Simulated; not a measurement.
# Hf2Cu: properties at the relaxed cell, part 2 of 4

Aim: for Hf2Cu, repeat the electronic structure at other levels of theory and relax it again with other functionals.

DFT PBE, scalar-relativistic, plane waves, PAW. The steps go on from the part before. Steps at another level of theory say so in their titles or inputs.

## 3. The same geometry with PBEsol

input.yaml

```yaml
crystal:
  lattice:
    - [-1.5907099667, 1.5907099667, 5.5934810386]
    - [1.5907099667, -1.5907099667, 5.5934810386]
    - [1.5907099667, 1.5907099667, -5.5934810386]
  atoms:
    - { symbol: Hf, position: [0.3435928624, 0.3435928624, 0.0] }
    - { symbol: Hf, position: [0.6564071376, 0.6564071376, 0.0] }
    - { symbol: Cu, position: [0.0, 0.0, 0.0] }
basis:
  ecutwfc: 420
kpoints:
  mp_grid: { grid: [18, 18, 18] }
  band_path:
    path:
      - [[0.0, 0.0, 0.0], [0.0, 0.0, 0.5], [0.25, 0.25, 0.25], [0.0, 0.5, 0.0], [0.0, 0.0, 0.0], [0.5, 0.5, -0.5], [0.27021891, 0.72978109, -0.27021891]]
      - [[-0.27021891, 0.27021891, 0.27021891], [0.0, 0.0, 0.0]]
      - [[0.0, 0.0, 0.5], [-0.04043781, 0.04043781, 0.5]]
      - [[0.5, 0.5, -0.04043781], [0.5, 0.5, -0.5]]
    npoints: 14
hamiltonian:
  xc: pbesol
scf:
  occupations: { method: gaussian, width: 0.1 }
  n_extra_bands: 7
output:
  forces: true
  stress: true
  eigenvalues: true
  populations: true
  dos: { projected: true, de: 0.02, nscf_kmesh: { grid: [27, 27, 27] } }
  bader: true
  write_density: true
  write_potential: true
  elf: true
  volumetric_format: npy
```

Started as:

```
$ dft run input.yaml --threads 1 --pin off --max-ram 2560MiB --backend cpu --events-out ev --progress --plain --runs-dir out
```

Standard output:

```text
Warning: RAYON_NUM_THREADS=1 ignored (pool sized by the plan → 1); use --threads N
basis.fft_grid_basis auto: the FFT boxes are laid along the combinations [[1, -1, 0], [0, 1, 0], [1, 0, 1]] of the cell's own vectors, 4.499, 6.029 and 3.181 Å long. The dense box has 32×45×24 points. Along the cell's own vectors, as sized, it would have 45×45×45, 2.64 times as many. Of the 16 symmetry operations that the crystal satisfies within crystal.symmetry.tolerance (time reversal apart; of a slab, those that keep its plane) the dense box along the cell's own vectors carries 16, and the one as laid loses 14 of those. basis.fft_grid_basis: typed keeps the cell's own vectors: state it where this run's energies or levels are differenced outside the engine with another run's, or held beside a run that keeps those vectors. Those combinations have planes normal to reciprocal vector 3, as the cell's own vectors have. Each planar average written beside output.write_density, output.write_potential has a row for each plane of the box: 24. The volumetric files lie along those combinations, not along the cell's own vectors: a cube or XSF file states them, and fields.json those of NumPy files.
scf.n_extra_bands = 7 over 36 filled bands (N_el = 71.0): the run solves 43 bands
Engine: dft, x86_64-unknown-linux-gnu
Pseudopotentials: kind: paw
Pseudopotential: Hf, paw, valence charge 26, recommended cutoff 420 eV (normal), Hf.paw
Pseudopotential: Cu, paw, valence charge 19, recommended cutoff 420 eV (normal), Cu.paw
Functional definition: PBEsol
  exchange = pbesol_x
  correlation = pbesol_c
Crystal: 3 atoms, lattice volume = 56.614 Å³
Basis set: ecut = 420 eV, 1111 PW (Γ), FFT grids on a1−a2, a2, a1+a3, exchange–correlation on 64×90×48 points (8 copies of the dense FFT grid, shifted against one another)
Bands: 43, of which v1, the nominal top of the filled ones, is band 36 counted from 1 (35 counted from 0)
Symmetry: 16 space group operations
Space group: I4/mmm (ITA 139), of the structure as read, at distance tolerance 3.8e-5 Å
k-points: 480 of 5832
Non-local potential: Hf, projectors of the file, l = 0: 3, l = 1: 2, l = 2: 2, l = 3: 3
Non-local potential: Cu, projectors of the file, l = 0: 3, l = 1: 2, l = 2: 3, l = 3: 1
PAW form: soft (Blöchl's): semilocal exchange-correlation on the pseudo side does not see the compensation charge
PAW frozen core: Hf, regenerated for the run's functional, and the local potential with it (the file was generated under x = pbe(κ = 0.804, μ = 0.2195149727645171), c = pbe(β = 0.06672455060314922))
PAW frozen core: Cu, regenerated for the run's functional, and the local potential with it (the file was generated under x = pbe(κ = 0.804, μ = 0.2195149727645171), c = pbe(β = 0.06672455060314922))
PAW one-centre angular grid: Hf, 590 points (default); XC on 64 Gauss nodes
PAW one-centre angular grid: Cu, 590 points (default); XC on 64 Gauss nodes
Initial density: superposition of atomic densities (neutral atoms: chi_scale 0, normalization atom), corrected by the library's trained network
Initial wavefunctions: pseudopotential atomic-orbital guess
Functional: x = pbesol(κ = 0.804, μ = 0.12345679012345678), c = pbesol(β = 0.046)
SCF iter   1: F=—  HF=-37785.275044 eV  |F-HF|=—  |Δ(HF+E_count)|=         —  Δρ=1.56e-2  dr2=1.28e-1  ethr=1.77e-3  ⟨swp⟩=5.3  Hψ=63634  notcnv=0
preconditioner: auto → Kerker (q_TF=auto, 2.833 Å⁻¹)  [metal: Δε(μ)=0.006 eV  Ē_g=15.720 eV  σ=0.100 eV  W_gap=0.03  n_scr=24 (ndim 8)  ℏωp=37.9 eV  f_vac=0.000  D(μ)=1.49/eV (n_scr^D=10)]
SCF iter   2: F=—  HF=-37785.262795 eV  |F-HF|=—  |Δ(HF+E_count)|=   1.22e-2  Δρ=3.20e-3  dr2=1.57e-2  ethr=1.81e-4  ⟨swp⟩=2.0  Hψ=29949  notcnv=0  defer=241
SCF iter   3: F=—  HF=-37785.261063 eV  |F-HF|=—  |Δ(HF+E_count)|=   1.73e-3  Δρ=2.50e-3  dr2=8.85e-3  ethr=2.21e-5  ⟨swp⟩=1.0  Hψ=19454  notcnv=0  defer=241
SCF iter   4: F=—  HF=-37785.259895 eV  |F-HF|=—  |Δ(HF+E_count)|=   1.17e-3  Δρ=4.10e-4  dr2=3.59e-4  ethr=1.25e-5  ⟨swp⟩=2.0  Hψ=23424  notcnv=0  defer=241
SCF iter   5: F=—  HF=-37785.259964 eV  |F-HF|=—  |Δ(HF+E_count)|=   6.90e-5  Δρ=4.24e-4  dr2=8.16e-5  ethr=5.05e-7  ⟨swp⟩=2.0  Hψ=34682  notcnv=0  defer=241
SCF iter   6: F=—  HF=-37785.259823 eV  |F-HF|=—  |Δ(HF+E_count)|=   1.41e-4  Δρ=1.12e-4  dr2=8.55e-6  ethr=1.15e-7  ⟨swp⟩=2.3  Hψ=34926  notcnv=0  defer=241
SCF iter   7: F=—  HF=-37785.259830 eV  |F-HF|=—  |Δ(HF+E_count)|=   7.05e-6  Δρ=3.60e-5  dr2=1.01e-6  ethr=1.20e-8  ⟨swp⟩=2.1  Hψ=36537  notcnv=0  defer=241
SCF iter   8: F=-37785.259830 eV  HF=-37785.259830 eV  |F-HF|=2.25e-8  |Δ(HF+E_count)|=   1.05e-7  Δρ=1.09e-5  dr2=6.27e-8  ethr=1.41e-10  ⟨swp⟩=13.1  Hψ=167612  notcnv=0
SCF 1 converged in 8 iterations: F = -37785.259830 eV  dr2 = 6.27e-8
NSCF: frozen V_eff on 130 k-points
NSCF: frozen V_eff on 1470 k-points
SCF converged after 8 iterations
Free energy (F): -37785.259830 eV
Harris-Foulkes:  -37785.259830 eV  (|F-HF|=2.25e-8)
Internal energy: -37785.252482 eV  (E = F + TS)
E sigma→0 (E₀):  -37785.256156 eV
Entropy (-TS):   -0.007348 eV (-2.449 meV/atom)
Fermi energy:    19.037395 eV
--- Per-component energies (eV) ---
  E_band       = -293.000807
  E_kinetic    = 1147.103919
  E_local      = -14213.839175  (includes V_loc(G=0)·N_el)
  E_nonlocal   = -2090.206476
  E_hartree    = 6557.857670
  E_xc         = -684.306649
  E_vxc        = -647.015606  (∫ρ·V_xc dr)
  E_paw        = -15237.342368  (= ΣΔE_a)
  E_vpaw       = 2395.237392  (= ΣTr[D̂ρ^β])
  E_aug_tail   = 0.000224  (compensation charges beyond the density's cutoff)
  E_ewald      = -13267.228013
  E_core_change = 2.708385  (= ΣΔE_core)
  E_smearing   = -0.007348  (= −TS)
  E_closure    = 0.000000  (closes the sum)
  Σ components = -37785.259830   (vs F -37785.259830, Δ=0.00e0)
--- Forces (eV/Å), atoms counted from 1 ---
  atom   1  Hf    -0.00000000     0.00000000     0.02279915
  atom   2  Hf     0.00000000    -0.00000000    -0.02279915
  atom   3  Cu     0.00000000     0.00000000     0.00000000
  max |Σ_I F_I| component: 6.94e-18 eV/Å
--- Stress (GPa, compression-positive) ---
       -5.150621       0.000000      -0.000000
        0.000000      -5.150621       0.000000
       -0.000000       0.000000      -5.156802
  P = ⅓ Tr σ = -5.1527 GPa (-51.527 kbar)
--- Band table (eV; the first three rows and the last of 480) ---
  k-point 0: bands = ["-93.7232", "-51.2537", "-51.2537", "-51.1882", "-42.8004", "-42.7380", "-11.7285", "-11.3435", "-11.3435", "-11.1917", "-11.1409", "-11.1409", "7.2337", "7.2454", "7.2454", "7.2506", "7.2589", "7.2610", "7.2631", "7.2631", "7.2785", "7.2854", "7.2854", "7.2994", "7.2994", "7.3026", "11.1551", "15.1411", "15.2065", "15.2522", "15.8911", "15.8911", "16.0300", "17.3721", "18.0342", "19.6920", "21.4127", "21.4127", "21.6887", "22.3438", "22.3438", "22.5955", "23.2914"]
  k-point 1: bands = ["-93.7232", "-51.2538", "-51.2538", "-51.1882", "-42.7983", "-42.7377", "-11.7236", "-11.3640", "-11.3566", "-11.1790", "-11.1574", "-11.1504", "7.2351", "7.2444", "7.2459", "7.2507", "7.2604", "7.2605", "7.2629", "7.2632", "7.2794", "7.2843", "7.2851", "7.2979", "7.2983", "7.3025", "11.2840", "15.1803", "15.2253", "15.3281", "15.8675", "15.9415", "16.0106", "17.4610", "17.9777", "19.6979", "21.1245", "21.2732", "21.3434", "22.3342", "22.4739", "22.9494", "23.5957"]
  k-point 2: bands = ["-93.7232", "-51.2541", "-51.2540", "-51.1881", "-42.7924", "-42.7369", "-11.7103", "-11.4076", "-11.3944", "-11.2031", "-11.1777", "-11.1579", "7.2391", "7.2429", "7.2475", "7.2504", "7.2597", "7.2623", "7.2623", "7.2637", "7.2818", "7.2824", "7.2845", "7.2938", "7.2954", "7.3017", "11.6602", "15.2815", "15.2891", "15.4726", "15.8098", "15.9500", "16.1564", "17.6992", "17.8185", "19.6948", "20.6854", "20.8069", "21.1747", "22.1361", "22.3331", "23.3196", "24.4387"]
  k-point 479: bands = ["-93.7233", "-51.2537", "-51.2537", "-51.1882", "-42.7976", "-42.7408", "-11.6418", "-11.3494", "-11.3494", "-11.2857", "-11.1347", "-11.1347", "7.2293", "7.2466", "7.2466", "7.2524", "7.2530", "7.2632", "7.2632", "7.2697", "7.2798", "7.2798", "7.2835", "7.3000", "7.3042", "7.3042", "12.5124", "13.0175", "15.0054", "15.0802", "15.8934", "15.8934", "16.0340", "17.7228", "18.1507", "19.5088", "20.5245", "20.5245", "22.2444", "23.2408", "24.5042", "24.5042", "24.6883"]
--- Löwdin populations: 3 sites ---
  site symbol       q [e]
     0     Hf     26.0360
     1     Hf     26.0360
     2     Cu     18.5998
  spilling = 0.004621 (of n_electrons = 71.000000)
--- Bader charges: 3 sites ---
  site symbol  charge [e]  shift [e] shared [e]
     0     Hf      0.5598     0.0000     0.5367
     1     Hf      0.5598     0.0000     0.5367
     2     Cu     -1.0733     0.0000    -1.0734
  maxima off the nuclei: 2, with 0.0464 electrons
  on the straight line to a nucleus their density falls by 4.1e-4 of itself; PAW files or a low cutoff
  can make one that falls by little (a run on other files and one at a higher cutoff tell): if they did, read the shared
  charge, to which what the maxima have on the atom's side is counted
  estimated error of the sums over rays = 3.9e-4 e
```

It took 2.8 min on 1 thread of Intel Xeon Platinum 8488C (Sapphire Rapids), shared host; peak memory 2.1 GiB.

By site:

```tsv
atom	Löwdin electrons	Bader charge (e)	Bader volume (Å³)
Hf1	26.04	+0.56	18.9
Hf2	26.04	+0.56	18.9
Cu3	18.60	-1.07	18.6
```

The Löwdin counts miss 0.33 of the 71 electrons, which the atomic orbitals do not span, so they are no charges.

From bands.tsv, the levels nearest the Fermi level at the path's corners, in eV from the Fermi level:

```tsv
point	band 32	band 33	band 34	band 35	band 36	band 37	band 38	band 39
Γ	-3.15	-3.01	-1.67	-1.00	0.66	2.38	2.38	2.65
X	-2.63	-2.21	-2.01	-1.06	-0.71	1.33	1.71	3.85
P	-2.56	-2.02	-1.85	-1.85	0.43	0.43	2.17	3.36
N	-3.21	-2.27	-1.65	-0.53	0.26	0.86	0.97	1.46
Γ	-3.15	-3.01	-1.67	-1.00	0.66	2.38	2.38	2.65
M	-3.14	-3.00	-1.31	-0.89	0.47	1.49	1.49	3.21
S	-3.22	-2.06	-1.98	-0.27	0.11	0.39	1.31	1.50
S0	-3.22	-2.06	-1.98	-0.27	0.11	0.39	1.31	1.50
Γ	-3.15	-3.01	-1.67	-1.00	0.66	2.38	2.38	2.65
X	-2.63	-2.21	-2.01	-1.06	-0.71	1.33	1.71	3.85
R	-2.60	-2.11	-2.04	-1.25	-0.75	1.27	1.89	3.81
G	-2.60	-2.11	-2.04	-1.25	-0.75	1.27	1.89	3.81
M	-3.14	-3.00	-1.31	-0.89	0.47	1.49	1.49	3.21
```

Counts of states by energy window (eV from the Fermi level), total and by projection:

| from | to | total | Hf 6s | Hf 5d | Cu 3d |
| --- | --- | --- | --- | --- | --- |
| -7 | -6 | 0.35 | 0.19 | 0.02 | 0.00 |
| -6 | -5 | 0.58 | 0.26 | 0.10 | 0.02 |
| -5 | -4 | 1.78 | 0.38 | 0.50 | 0.64 |
| -4 | -3 | 8.70 | 0.23 | 0.95 | 7.38 |
| -3 | -2 | 2.32 | 0.26 | 0.84 | 1.07 |
| -2 | -1 | 2.47 | 0.17 | 1.74 | 0.36 |
| -1 | 0 | 2.66 | 0.10 | 2.12 | 0.17 |
| 0 | 1 | 2.47 | 0.14 | 1.84 | 0.10 |
| 1 | 2 | 3.39 | 0.07 | 3.07 | 0.08 |
| 2 | 3 | 2.32 | 0.11 | 1.96 | 0.08 |
| 3 | 4 | 1.52 | 0.13 | 1.18 | 0.03 |

The solved bands begin to run out at 4.2 eV, so nothing above is shown.

Below -7 eV lie 52 or so more states.

Axes a, b and c in the maps are those of this run's conventional cell (a, b, c = 3.181, 3.181, 11.187 Å).

Density in a lattice plane of the grid's cell (edges 3.18 and 11.19 Å, at 0.000 of the third edge), which holds Hf and Cu.

Ten even steps from ' ' (0.13 e/Å³) to '@' (69.81 e/Å³):
```
            
            
            
            
            
..          
==..      ..
            
            
            
            
            
==..      ..
..          
            
            
            
            
            
@@..      ..
```
Columns run along the first of these edges and rows up along the second, over one cell in 6 and 20 even steps from the bottom left corner. Atoms in the plane (fractional): Hf at (0.00, 0.34), Hf at (0.00, 0.66), Cu at (0.00, 0.00).

ELF in the same plane.

Values, 12 rows by 6 columns:
```
0.19 0.23 0.35 0.32 0.35 0.23
0.55 0.51 0.39 0.32 0.39 0.51
0.18 0.15 0.51 0.81 0.51 0.15
0.79 0.81 0.22 0.32 0.22 0.81
0.54 0.32 0.16 0.32 0.16 0.32
0.25 0.34 0.38 0.36 0.38 0.34
0.54 0.32 0.16 0.32 0.16 0.32
0.79 0.81 0.22 0.32 0.22 0.81
0.18 0.15 0.51 0.81 0.51 0.15
0.55 0.51 0.39 0.32 0.39 0.51
0.19 0.23 0.35 0.32 0.35 0.23
0.93 0.35 0.19 0.36 0.19 0.35
```
Columns run along the first of these edges and rows up along the second, over one cell in 6 and 12 even steps from the bottom left corner. Atoms in the plane (fractional): Hf at (0.00, 0.34), Hf at (0.00, 0.66), Cu at (0.00, 0.00).

Both are smooth fields of the valence electrons: close to the nuclei they are not physical.

The highest ELF values outside the cores: 0.81 between the atoms, 1.9 Å from Hf.

## 4. The levels side by side

```tsv
level	gap (eV)	pressure (GPa)	CPU time	against the first
PBE	0.00	0.0	2.7 min	× 1
r2SCAN	0.00	-2.2	4.3 min	× 1.6
PBEsol	0.00	-5.2	2.8 min	× 1
```

All at the geometry relaxed with the first.

(Part 2 of 4 ends here.)
